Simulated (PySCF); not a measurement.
# From one method to the next for FrO

What do other methods print for FrO?

The runs use PySCF 2.14.0; each script names its method and basis.

5 further runs of the same task are left out: 1 for a known fault of the program, 4 that didn't finish.

**1. Where the work starts**

FrO: 2 atoms, charge 0, spin multiplicity 2.

Bond lengths: Fr1–O2 2.609 Å.

**2. Base script**

input.py

```python
from pyscf import gto, scf
from pyscf.prop.polarizability import uhf as pol

mol = gto.M(
    atom='Fr 0 0 0; O 0 0 2.609',
    basis='jorge-dzp-dkh',
    charge=0,
    spin=1,
    verbose=4,
)
mf = scf.UHF(mol)
mf = mf.sfx2c1e()
mf.kernel()
print('polarizability (a.u.)')
print(pol.Polarizability(mf).polarizability().round(4))
mf.dip_moment()
print('orbital energies (hartree):', [e[max(0, n-3):n+3].round(4) for e, n in zip(mf.mo_energy, mol.nelec)])
```

On the command line:

```
OMP_NUM_THREADS=1 python input.py
```

The log of the run:

```text
PySCF version 2.14.0

[INPUT] verbose = 4
[INPUT] num. atoms = 2
[INPUT] num. electrons = 95
[INPUT] charge = 0
[INPUT] spin (= nelec alpha-beta = 2S) = 1
[INPUT] symmetry False subgroup None
[INPUT] Mole.unit = angstrom
[INPUT] Symbol           X                Y                Z      unit          X                Y                Z       unit  Magmom
[INPUT]  1 Fr     0.000000000000   0.000000000000   0.000000000000 AA    0.000000000000   0.000000000000   0.000000000000 Bohr   0.0
[INPUT]  2 O      0.000000000000   0.000000000000   2.609000000000 AA    0.000000000000   0.000000000000   4.930295458990 Bohr   0.0

nuclear repulsion = 141.168010272258
number of shells = 28
number of NR pGTOs = 174
number of NR cGTOs = 72
basis = jorge-dzp-dkh
ecp = {}

******** <class 'pyscf.x2c.sfx2c1e.sfX2C1eUHF'> ********
method = sfX2C1eUHF
initial guess = minao
damping factor = 0
level_shift factor = 0
DIIS = <class 'pyscf.scf.diis.CDIIS'>
diis_start_cycle = 1
diis_space = 8
diis_damp = 0
SCF conv_tol = 1e-09
SCF conv_tol_grad = None
SCF max_cycles = 50
direct_scf = True
direct_scf_tol = 1e-13
number electrons alpha = 48  beta = 47

******** <class 'pyscf.x2c.sfx2c1e.SpinFreeX2CHelper'> ********
approx = 1e
xuncontract = 1
Set gradient conv threshold to 3.16228e-05
init E= -24306.1821504907
[... the frontier-level lines of each cycle are left out ...]

cycle= 1 E= -24318.3002050374  delta_E= -12.1  |g|= 0.485  |ddm|= 1.69
cycle= 2 E= -24318.3852817705  delta_E= -0.0851  |g|= 0.254  |ddm|= 0.78
cycle= 3 E= -24318.4132020643  delta_E= -0.0279  |g|= 0.0415  |ddm|= 0.237
cycle= 4 E= -24318.4145417095  delta_E= -0.00134  |g|= 0.0114  |ddm|= 0.0678
cycle= 5 E= -24318.4147072708  delta_E= -0.000166  |g|= 0.0046  |ddm|= 0.0291
cycle= 6 E= -24318.4147414136  delta_E= -3.41e-05  |g|= 0.00172  |ddm|= 0.0124
cycle= 7 E= -24318.4147468493  delta_E= -5.44e-06  |g|= 0.000587  |ddm|= 0.00448
cycle= 8 E= -24318.4147475957  delta_E= -7.46e-07  |g|= 0.000182  |ddm|= 0.00205
cycle= 9 E= -24318.4147476627  delta_E= -6.7e-08  |g|= 4.57e-05  |ddm|= 0.000605
cycle= 10 E= -24318.4147476655  delta_E= -2.82e-09  |g|= 1.2e-05  |ddm|= 0.000124
cycle= 11 E= -24318.4147476657  delta_E= -1.86e-10  |g|= 2.36e-06  |ddm|= 3.8e-05
Extra cycle  E= -24318.4147476657  delta_E= -2.55e-11  |g|= 1.16e-06  |ddm|= 5.55e-06
converged SCF energy = -24318.4147476657  <S^2> = 0.75502194  2S+1 = 2.0050156
polarizability (a.u.)
Isotropic polarizability 26.4747038646
Polarizability anisotropy 5.96666785405
[[24.4858 -0.     -0.    ]
 [-0.     24.4858 -0.    ]
 [-0.     -0.     30.4525]]
Dipole moment(X, Y, Z, Debye): -0.00000, -0.00000, -9.76477
orbital energies (hartree): [array([-0.3982, -0.3199, -0.3199,  0.0264,  0.216 ,  0.216 ]), array([-0.5941, -0.2727, -0.2727,  0.0268,  0.216 ,  0.216 ])]
```

Wall time 2.2 s (1 thread of AMD EPYC 9R45, shared host); peak memory 0.16 GiB.

In short: E(SCF) = -24318.414748 Eh, 11 cycles, ⟨S²⟩ = 0.755, μ = 9.76 D, α(xx, yy, zz) = 24.5, 24.5, 30.5 bohr³.

The bond length is a typed value, not an optimised one.

**3. Revpbe (UKS)**

Variant 1 changes functional: none (Hartree–Fock) → revpbe; SCF type: UHF → UKS; step after the SCF: polarizability → analyze.

input.py

```python
from pyscf import gto, dft

mol = gto.M(
    atom='Fr 0 0 0; O 0 0 2.609',
    basis='jorge-dzp-dkh',
    charge=0,
    spin=1,
    verbose=4,
)
mf = dft.UKS(mol, xc='revpbe')
mf = mf.sfx2c1e()
mf.kernel()
mf.analyze()
print('orbital energies (hartree):', [e[max(0, n-3):n+3].round(4) for e, n in zip(mf.mo_energy, mol.nelec)])
```

On the command line:

```
OMP_NUM_THREADS=1 python input.py
```

The log of the run:

```text
[... 20 set-up lines left out, the same as in an earlier log ...]
******** <class 'pyscf.x2c.sfx2c1e.sfX2C1eUKS'> ********
method = sfX2C1eUKS
[... 13 set-up lines left out, the same as in an earlier log ...]
XC library pyscf.dft.libxc version 7.0.0
    S. Lehtola, C. Steigemann, M. J.T. Oliveira, and M. A.L. Marques.,  SoftwareX 7, 1–5 (2018)
XC functionals = revpbe
    Y. Zhang and W. Yang.,  Phys. Rev. Lett. 80, 890 (1998)
    J. P. Perdew, K. Burke, and M. Ernzerhof.,  Phys. Rev. Lett. 77, 3865 (1996)
    J. P. Perdew, K. Burke, and M. Ernzerhof.,  Phys. Rev. Lett. 78, 1396 (1997)
radial grids:
    Treutler-Ahlrichs [JCP 102, 346 (1995); DOI:10.1063/1.469408] (M4) radial grids
[... 1 set-up line left out, the same as in an earlier log ...]
becke partition: Becke, JCP 88, 2547 (1988); DOI:10.1063/1.454033
pruning grids: <function nwchem_prune>
grids dens level: 3
symmetrized grids: False
atomic radii adjust function: <function treutler_atomic_radii_adjust>
small_rho_cutoff = 0
[... 5 set-up lines left out, the same as in an earlier log ...]
tot grids = 40320
init E= -24314.2912968827
[... the frontier-level lines of each cycle are left out ...]

cycle= 1 E= -24325.4706226192  delta_E= -11.2  |g|= 0.793  |ddm|= 1.64

cycle= 2 E= -24319.8421128091  delta_E= 5.63  |g|= 1.91  |ddm|= 3.54
cycle= 3 E= -24325.4079532648  delta_E= -5.57  |g|= 0.632  |ddm|= 3.66
cycle= 4 E= -24325.60647367  delta_E= -0.199  |g|= 0.234  |ddm|= 0.698
cycle= 5 E= -24325.6426358541  delta_E= -0.0362  |g|= 0.0481  |ddm|= 0.424
cycle= 6 E= -24325.6435337138  delta_E= -0.000898  |g|= 0.0201  |ddm|= 0.171
cycle= 7 E= -24325.6437645065  delta_E= -0.000231  |g|= 0.00227  |ddm|= 0.0276
cycle= 8 E= -24325.6437681398  delta_E= -3.63e-06  |g|= 0.000782  |ddm|= 0.005
cycle= 9 E= -24325.6437684509  delta_E= -3.11e-07  |g|= 4.13e-05  |ddm|= 0.000833
cycle= 10 E= -24325.6437684525  delta_E= -1.56e-09  |g|= 1.48e-05  |ddm|= 0.000102
cycle= 11 E= -24325.6437684526  delta_E= -1.16e-10  |g|= 1.72e-06  |ddm|= 2.64e-05
Extra cycle  E= -24325.6437684526  delta_E= -3.64e-11  |g|= 7.6e-07  |ddm|= 4.17e-06
converged SCF energy = -24325.6437684526  <S^2> = 0.75244424  2S+1 = 2.0024427
**** SCF Summaries ****
Total Energy =                      -24325.643768452628137
Nuclear Repulsion Energy =             141.168010272257590
One-electron Energy =               -33365.319425719833816
Two-electron Energy =                 8898.507646994949027
Two-electron Coulomb Energy =         9344.678417534929395
DFT Exchange-Correlation Energy =     -446.170770539979685
**** MO energy ****
                             alpha | beta                alpha | beta
MO #1   energy= -3713.52043396905  | -3713.52040739549  occ= 1 | 1
MO #2   energy= -680.331179679792  | -680.331162877233  occ= 1 | 1
MO #3   energy= -579.460505268223  | -579.460463089886  occ= 1 | 1
MO #4   energy= -579.460471636687  | -579.46045978539   occ= 1 | 1
MO #5   energy= -579.460471636643  | -579.460459785345  occ= 1 | 1
MO #6   energy= -168.281011542962  | -168.280991619273  occ= 1 | 1
MO #7   energy= -139.245360629256  | -139.24533110732   occ= 1 | 1
MO #8   energy= -139.245227306519  | -139.245210719145  occ= 1 | 1
MO #9   energy= -139.24522730651   | -139.245210719136  occ= 1 | 1
MO #10  energy= -111.252643101582  | -111.252609686831  occ= 1 | 1
MO #11  energy= -111.252590315866  | -111.25256955865   occ= 1 | 1
MO #12  energy= -111.252590315854  | -111.252569558636  occ= 1 | 1
MO #13  energy= -111.252586747718  | -111.252568611698  occ= 1 | 1
MO #14  energy= -111.252586747684  | -111.252568611662  occ= 1 | 1
MO #15  energy= -40.230275890307   | -40.2302376258826  occ= 1 | 1
MO #16  energy= -31.0728855442407  | -31.0728486674678  occ= 1 | 1
MO #17  energy= -31.072885544235   | -31.0728486674617  occ= 1 | 1
MO #18  energy= -31.0726398759323  | -31.0725844952708  occ= 1 | 1
MO #19  energy= -20.2267753389738  | -20.2267257224527  occ= 1 | 1
MO #20  energy= -20.2267640426658  | -20.2267256969747  occ= 1 | 1
MO #21  energy= -20.226764017189   | -20.22671022635    occ= 1 | 1
MO #22  energy= -20.2265677220226  | -20.2265242945959  occ= 1 | 1
MO #23  energy= -20.2265677219235  | -20.2265242944972  occ= 1 | 1
MO #24  energy= -18.6420599487077  | -18.6223376719613  occ= 1 | 1
MO #25  energy= -9.19287669273084  | -9.19283043390029  occ= 1 | 1
MO #26  energy= -9.19287669271391  | -9.19283043388324  occ= 1 | 1
MO #27  energy= -9.19264749804846  | -9.19260276927268  occ= 1 | 1
MO #28  energy= -9.19264735717213  | -9.19260262881505  occ= 1 | 1
MO #29  energy= -9.19255645371662  | -9.19249509903946  occ= 1 | 1
MO #30  energy= -9.19255645370544  | -9.19249509902786  occ= 1 | 1
MO #31  energy= -9.19253528511492  | -9.19246548059403  occ= 1 | 1
MO #32  energy= -7.70874179418343  | -7.70862076987626  occ= 1 | 1
MO #33  energy= -5.32146403564573  | -5.32135436877496  occ= 1 | 1
MO #34  energy= -5.32146403563055  | -5.32135436876027  occ= 1 | 1
MO #35  energy= -5.31917899520979  | -5.31898101744673  occ= 1 | 1
MO #36  energy= -2.05323062994345  | -2.05308759314989  occ= 1 | 1
MO #37  energy= -2.05323007781291  | -2.05308704047788  occ= 1 | 1
MO #38  energy= -2.05075265371559  | -2.05052881452176  occ= 1 | 1
MO #39  energy= -2.05075265369753  | -2.05052881450314  occ= 1 | 1
MO #40  energy= -2.05022106949999  | -2.04992065096582  occ= 1 | 1
MO #41  energy= -0.920547263048789 | -0.919722646922894 occ= 1 | 1
MO #42  energy= -0.65859666638303  | -0.599162515182291 occ= 1 | 1
MO #43  energy= -0.442990314228612 | -0.442619828894766 occ= 1 | 1
MO #44  energy= -0.442990314217626 | -0.44261982888419  occ= 1 | 1
MO #45  energy= -0.427198938157932 | -0.42140692270293  occ= 1 | 1
MO #46  energy= -0.154206492559007 | -0.0706602705796924 occ= 1 | 1
MO #47  energy= -0.0923081769586275 | -0.0706602705703572 occ= 1 | 1
MO #48  energy= -0.0923081769488365 | -0.0429938818884473 occ= 1 | 0
MO #49  energy= -0.0380843630814169 | -0.0349106245553656 occ= 0 | 0
MO #50  energy= 0.0829817315346542 | 0.0829595526120034 occ= 0 | 0
MO #51  energy= 0.0829818294517312 | 0.082959677498668  occ= 0 | 0
MO #52  energy= 0.107079823368666  | 0.109124063124917  occ= 0 | 0
MO #53  energy= 0.107079823375169  | 0.109124063127771  occ= 0 | 0
MO #54  energy= 0.124367382876494  | 0.133354058525287  occ= 0 | 0
MO #55  energy= 0.29447478855683   | 0.298525283227661  occ= 0 | 0
MO #56  energy= 0.335998176436558  | 0.336738421871005  occ= 0 | 0
MO #57  energy= 0.335998176451732  | 0.336738421886284  occ= 0 | 0
MO #58  energy= 0.440613001102689  | 0.450725802430462  occ= 0 | 0
MO #59  energy= 0.761729944334421  | 0.775771725365328  occ= 0 | 0
MO #60  energy= 0.762223225035484  | 0.775771725371097  occ= 0 | 0
MO #61  energy= 0.762223225041462  | 0.838001919287448  occ= 0 | 0
MO #62  energy= 1.4509607160221    | 1.49211228737944   occ= 0 | 0
MO #63  energy= 2.35434181162439   | 2.35477201713517   occ= 0 | 0
MO #64  energy= 2.35434181163701   | 2.35477201714818   occ= 0 | 0
MO #65  energy= 2.39748433952313   | 2.39901901302803   occ= 0 | 0
MO #66  energy= 2.7688490007417    | 2.83239401086681   occ= 0 | 0
MO #67  energy= 2.76884900075155   | 2.83246398735991   occ= 0 | 0
MO #68  energy= 2.78124842601592   | 2.84616546927719   occ= 0 | 0
MO #69  energy= 2.81999075946288   | 2.84616546928718   occ= 0 | 0
MO #70  energy= 2.82005291548837   | 2.90079819274634   occ= 0 | 0
MO #71  energy= 32.7512130331847   | 32.7810469827555   occ= 0 | 0
MO #72  energy= 3498.53781703473   | 3498.53784854557   occ= 0 | 0

To work with the spin densities directly, `use mulliken_meta_spin()` only printing them here.

 ** Mulliken spin pop alpha/beta on meta-lowdin orthogonal AOs **
 ** Mulliken Spin Density (per AO)  **
spin_pop of  0 Fr 1s        0.00000
spin_pop of  0 Fr 2s        0.00000
spin_pop of  0 Fr 3s        0.00000
spin_pop of  0 Fr 4s        0.00000
spin_pop of  0 Fr 5s        0.00004
spin_pop of  0 Fr 6s        0.00024
spin_pop of  0 Fr 7s        0.00221
spin_pop of  0 Fr 8s        0.00078
spin_pop of  0 Fr 9s        0.00059
spin_pop of  0 Fr 2px      -0.00000
spin_pop of  0 Fr 2py      -0.00000
spin_pop of  0 Fr 2pz       0.00000
spin_pop of  0 Fr 3px      -0.00000
spin_pop of  0 Fr 3py      -0.00000
spin_pop of  0 Fr 3pz       0.00000
spin_pop of  0 Fr 4px      -0.00000
spin_pop of  0 Fr 4py      -0.00000
spin_pop of  0 Fr 4pz       0.00000
spin_pop of  0 Fr 5px       0.00000
spin_pop of  0 Fr 5py       0.00000
spin_pop of  0 Fr 5pz       0.00000
spin_pop of  0 Fr 6px      -0.00004
spin_pop of  0 Fr 6py      -0.00004
spin_pop of  0 Fr 6pz       0.00191
spin_pop of  0 Fr 7px      -0.00003
spin_pop of  0 Fr 7py      -0.00003
spin_pop of  0 Fr 7pz       0.00020
spin_pop of  0 Fr 8px      -0.00003
spin_pop of  0 Fr 8py      -0.00003
spin_pop of  0 Fr 8pz       0.00004
spin_pop of  0 Fr 3dxy     -0.00000
spin_pop of  0 Fr 3dyz     -0.00000
spin_pop of  0 Fr 3dz^2     0.00000
spin_pop of  0 Fr 3dxz     -0.00000
spin_pop of  0 Fr 3dx2-y2   -0.00000
spin_pop of  0 Fr 4dxy     -0.00000
spin_pop of  0 Fr 4dyz      0.00000
spin_pop of  0 Fr 4dz^2     0.00000
spin_pop of  0 Fr 4dxz      0.00000
spin_pop of  0 Fr 4dx2-y2   -0.00000
spin_pop of  0 Fr 5dxy     -0.00000
spin_pop of  0 Fr 5dyz      0.00000
spin_pop of  0 Fr 5dz^2    -0.00000
spin_pop of  0 Fr 5dxz      0.00000
spin_pop of  0 Fr 5dx2-y2   -0.00000
spin_pop of  0 Fr 6dxy      0.00000
spin_pop of  0 Fr 6dyz     -0.00812
spin_pop of  0 Fr 6dz^2     0.01510
spin_pop of  0 Fr 6dxz     -0.00812
spin_pop of  0 Fr 6dx2-y2    0.00000
spin_pop of  0 Fr 4f-3     -0.00000
spin_pop of  0 Fr 4f-2      0.00000
spin_pop of  0 Fr 4f-1     -0.00000
spin_pop of  0 Fr 4f+0      0.00000
spin_pop of  0 Fr 4f+1     -0.00000
spin_pop of  0 Fr 4f+2      0.00000
spin_pop of  0 Fr 4f+3     -0.00000
spin_pop of  1 O 1s       -0.00000
spin_pop of  1 O 2s        0.00257
spin_pop of  1 O 3s       -0.00020
spin_pop of  1 O 4s       -0.00002
spin_pop of  1 O 2px       0.01071
spin_pop of  1 O 2py       0.01071
spin_pop of  1 O 2pz       0.97441
spin_pop of  1 O 3px      -0.00247
spin_pop of  1 O 3py      -0.00247
spin_pop of  1 O 3pz       0.00178
spin_pop of  1 O 3dxy     -0.00000
spin_pop of  1 O 3dyz     -0.00003
spin_pop of  1 O 3dz^2     0.00036
spin_pop of  1 O 3dxz     -0.00003
spin_pop of  1 O 3dx2-y2   -0.00000
 ** Mulliken Spin Density (per atom)  **
spin density of  0 Fr =      0.00468
spin density of  1 O =      0.99532
 ** Mulliken pop alpha/beta on meta-lowdin orthogonal AOs **
 ** Mulliken pop       alpha | beta **
pop of  0 Fr 1s        1.00000 | 1.00000
pop of  0 Fr 2s        1.00000 | 1.00000
pop of  0 Fr 3s        0.99996 | 0.99996
pop of  0 Fr 4s        0.99970 | 0.99970
pop of  0 Fr 5s        0.99947 | 0.99943
pop of  0 Fr 6s        0.99954 | 0.99930
pop of  0 Fr 7s        0.01642 | 0.01421
pop of  0 Fr 8s        0.00143 | 0.00065
pop of  0 Fr 9s        0.00109 | 0.00050
pop of  0 Fr 2px       1.00000 | 1.00000
pop of  0 Fr 2py       1.00000 | 1.00000
pop of  0 Fr 2pz       1.00000 | 1.00000
pop of  0 Fr 3px       1.00000 | 1.00000
pop of  0 Fr 3py       1.00000 | 1.00000
pop of  0 Fr 3pz       1.00000 | 1.00000
pop of  0 Fr 4px       0.99999 | 0.99999
pop of  0 Fr 4py       0.99999 | 0.99999
pop of  0 Fr 4pz       0.99999 | 0.99999
pop of  0 Fr 5px       1.00000 | 1.00000
pop of  0 Fr 5py       1.00000 | 1.00000
pop of  0 Fr 5pz       1.00000 | 1.00000
pop of  0 Fr 6px       0.99918 | 0.99922
pop of  0 Fr 6py       0.99918 | 0.99922
pop of  0 Fr 6pz       0.99614 | 0.99423
pop of  0 Fr 7px       0.00025 | 0.00028
pop of  0 Fr 7py       0.00025 | 0.00028
pop of  0 Fr 7pz       0.00029 | 0.00010
pop of  0 Fr 8px       0.00024 | 0.00026
pop of  0 Fr 8py       0.00024 | 0.00026
pop of  0 Fr 8pz       0.00019 | 0.00015
pop of  0 Fr 3dxy      1.00000 | 1.00000
pop of  0 Fr 3dyz      1.00000 | 1.00000
pop of  0 Fr 3dz^2     1.00000 | 1.00000
pop of  0 Fr 3dxz      1.00000 | 1.00000
pop of  0 Fr 3dx2-y2    1.00000 | 1.00000
pop of  0 Fr 4dxy      1.00000 | 1.00000
pop of  0 Fr 4dyz      1.00000 | 1.00000
pop of  0 Fr 4dz^2     0.99999 | 0.99999
pop of  0 Fr 4dxz      1.00000 | 1.00000
pop of  0 Fr 4dx2-y2    1.00000 | 1.00000
pop of  0 Fr 5dxy      0.99999 | 0.99999
pop of  0 Fr 5dyz      0.99996 | 0.99996
pop of  0 Fr 5dz^2     0.99992 | 0.99992
pop of  0 Fr 5dxz      0.99996 | 0.99996
pop of  0 Fr 5dx2-y2    0.99999 | 0.99999
pop of  0 Fr 6dxy      0.00002 | 0.00001
pop of  0 Fr 6dyz      0.02508 | 0.03319
pop of  0 Fr 6dz^2     0.01780 | 0.00270
pop of  0 Fr 6dxz      0.02508 | 0.03319
pop of  0 Fr 6dx2-y2    0.00002 | 0.00001
pop of  0 Fr 4f-3      1.00000 | 1.00000
pop of  0 Fr 4f-2      1.00000 | 1.00000
pop of  0 Fr 4f-1      1.00000 | 1.00000
pop of  0 Fr 4f+0      1.00000 | 1.00000
pop of  0 Fr 4f+1      1.00000 | 1.00000
pop of  0 Fr 4f+2      1.00000 | 1.00000
pop of  0 Fr 4f+3      1.00000 | 1.00000
pop of  1 O 1s        0.99998 | 0.99999
pop of  1 O 2s        0.98649 | 0.98392
pop of  1 O 3s        0.00052 | 0.00071
pop of  1 O 4s        0.00004 | 0.00005
pop of  1 O 2px       0.96943 | 0.95872
pop of  1 O 2py       0.96943 | 0.95872
pop of  1 O 2pz       0.97854 | 0.00414
pop of  1 O 3px       0.00585 | 0.00832
pop of  1 O 3py       0.00585 | 0.00832
pop of  1 O 3pz       0.00213 | 0.00035
pop of  1 O 3dxy      0.00000 | 0.00000
pop of  1 O 3dyz      0.00004 | 0.00007
pop of  1 O 3dz^2     0.00038 | 0.00002
pop of  1 O 3dxz      0.00004 | 0.00007
pop of  1 O 3dx2-y2    0.00000 | 0.00000
In total            48.00000 | 47.00000
 ** Mulliken atomic charges   ( Nelec_alpha | Nelec_beta ) **
charge of  0Fr =      0.84210  (    43.08129     43.07661 )
charge of  1O =     -0.84210  (     4.91871      3.92339 )
Dipole moment(X, Y, Z, Debye): -0.00000, -0.00000, -8.46939
orbital energies (hartree): [array([-0.1542, -0.0923, -0.0923, -0.0381,  0.083 ,  0.083 ]), array([-0.4214, -0.0707, -0.0707, -0.043 , -0.0349,  0.083 ])]
```

Wall time 3.2 s (1 thread of AMD EPYC 9R45, shared host); peak memory 0.28 GiB.

This run: E(SCF) = -24325.643768 Eh, 11 cycles, ⟨S²⟩ = 0.752, μ = 8.47 D.

**4. MP2**

Variant 2 changes step after the SCF: polarizability → mp2; frozen orbitals: none → 35.

input.py

```python
from pyscf import gto, scf, mp

mol = gto.M(
    atom='Fr 0 0 0; O 0 0 2.609',
    basis='jorge-dzp-dkh',
    charge=0,
    spin=1,
    verbose=4,
)
mf = scf.UHF(mol)
mf = mf.sfx2c1e()
mf.kernel()
mp.MP2(mf, frozen=35).kernel()
mf.dip_moment()
print('orbital energies (hartree):', [e[max(0, n-3):n+3].round(4) for e, n in zip(mf.mo_energy, mol.nelec)])
```

On the command line:

```
OMP_NUM_THREADS=1 python input.py
```

The log of the run:

```text
[... 40 set-up lines left out, the same as in an earlier log ...]
init E= -24306.1821504907
[... the frontier-level lines of each cycle are left out ...]

cycle= 1 E= -24318.3002050374  delta_E= -12.1  |g|= 0.485  |ddm|= 1.69
cycle= 2 E= -24318.3852817705  delta_E= -0.0851  |g|= 0.254  |ddm|= 0.78
cycle= 3 E= -24318.4132020643  delta_E= -0.0279  |g|= 0.0415  |ddm|= 0.237
cycle= 4 E= -24318.4145417095  delta_E= -0.00134  |g|= 0.0114  |ddm|= 0.0678
cycle= 5 E= -24318.4147072708  delta_E= -0.000166  |g|= 0.0046  |ddm|= 0.0291
cycle= 6 E= -24318.4147414136  delta_E= -3.41e-05  |g|= 0.00172  |ddm|= 0.0124
cycle= 7 E= -24318.4147468493  delta_E= -5.44e-06  |g|= 0.000587  |ddm|= 0.00448
cycle= 8 E= -24318.4147475957  delta_E= -7.46e-07  |g|= 0.000182  |ddm|= 0.00205
cycle= 9 E= -24318.4147476627  delta_E= -6.7e-08  |g|= 4.57e-05  |ddm|= 0.000605
cycle= 10 E= -24318.4147476655  delta_E= -2.82e-09  |g|= 1.2e-05  |ddm|= 0.000124
cycle= 11 E= -24318.4147476657  delta_E= -1.86e-10  |g|= 2.36e-06  |ddm|= 3.8e-05
Extra cycle  E= -24318.4147476657  delta_E= -2.55e-11  |g|= 1.16e-06  |ddm|= 5.55e-06
converged SCF energy = -24318.4147476657  <S^2> = 0.75502194  2S+1 = 2.0050156

******** <class 'pyscf.mp.ump2.UMP2'> ********
nocc = (np.int64(13), np.int64(12)), nmo = (37, 37)
frozen orbitals 35
E(UMP2) = -24318.6125647415  E_corr = -0.1978170757352
E(SCS-UMP2) = -24318.6053503525  E_corr = -0.19060268679297
E_corr(same-spin) = -0.0539743893337721
E_corr(oppo-spin) = -0.143842686401428
Dipole moment(X, Y, Z, Debye): -0.00000, -0.00000, -9.76477
orbital energies (hartree): [array([-0.3982, -0.3199, -0.3199,  0.0264,  0.216 ,  0.216 ]), array([-0.5941, -0.2727, -0.2727,  0.0268,  0.216 ,  0.216 ])]
```

It took 1.7 s on 1 thread of AMD EPYC 9R45, shared host.

Outcome: E(SCF) = -24318.414748 Eh (no change), 11 cycles, E(MP2) − E(SCF) = -0.19782 Eh, ⟨S²⟩ = 0.755, μ = 9.76 D (of the SCF density).

(Part 1 of 2 ends here.)
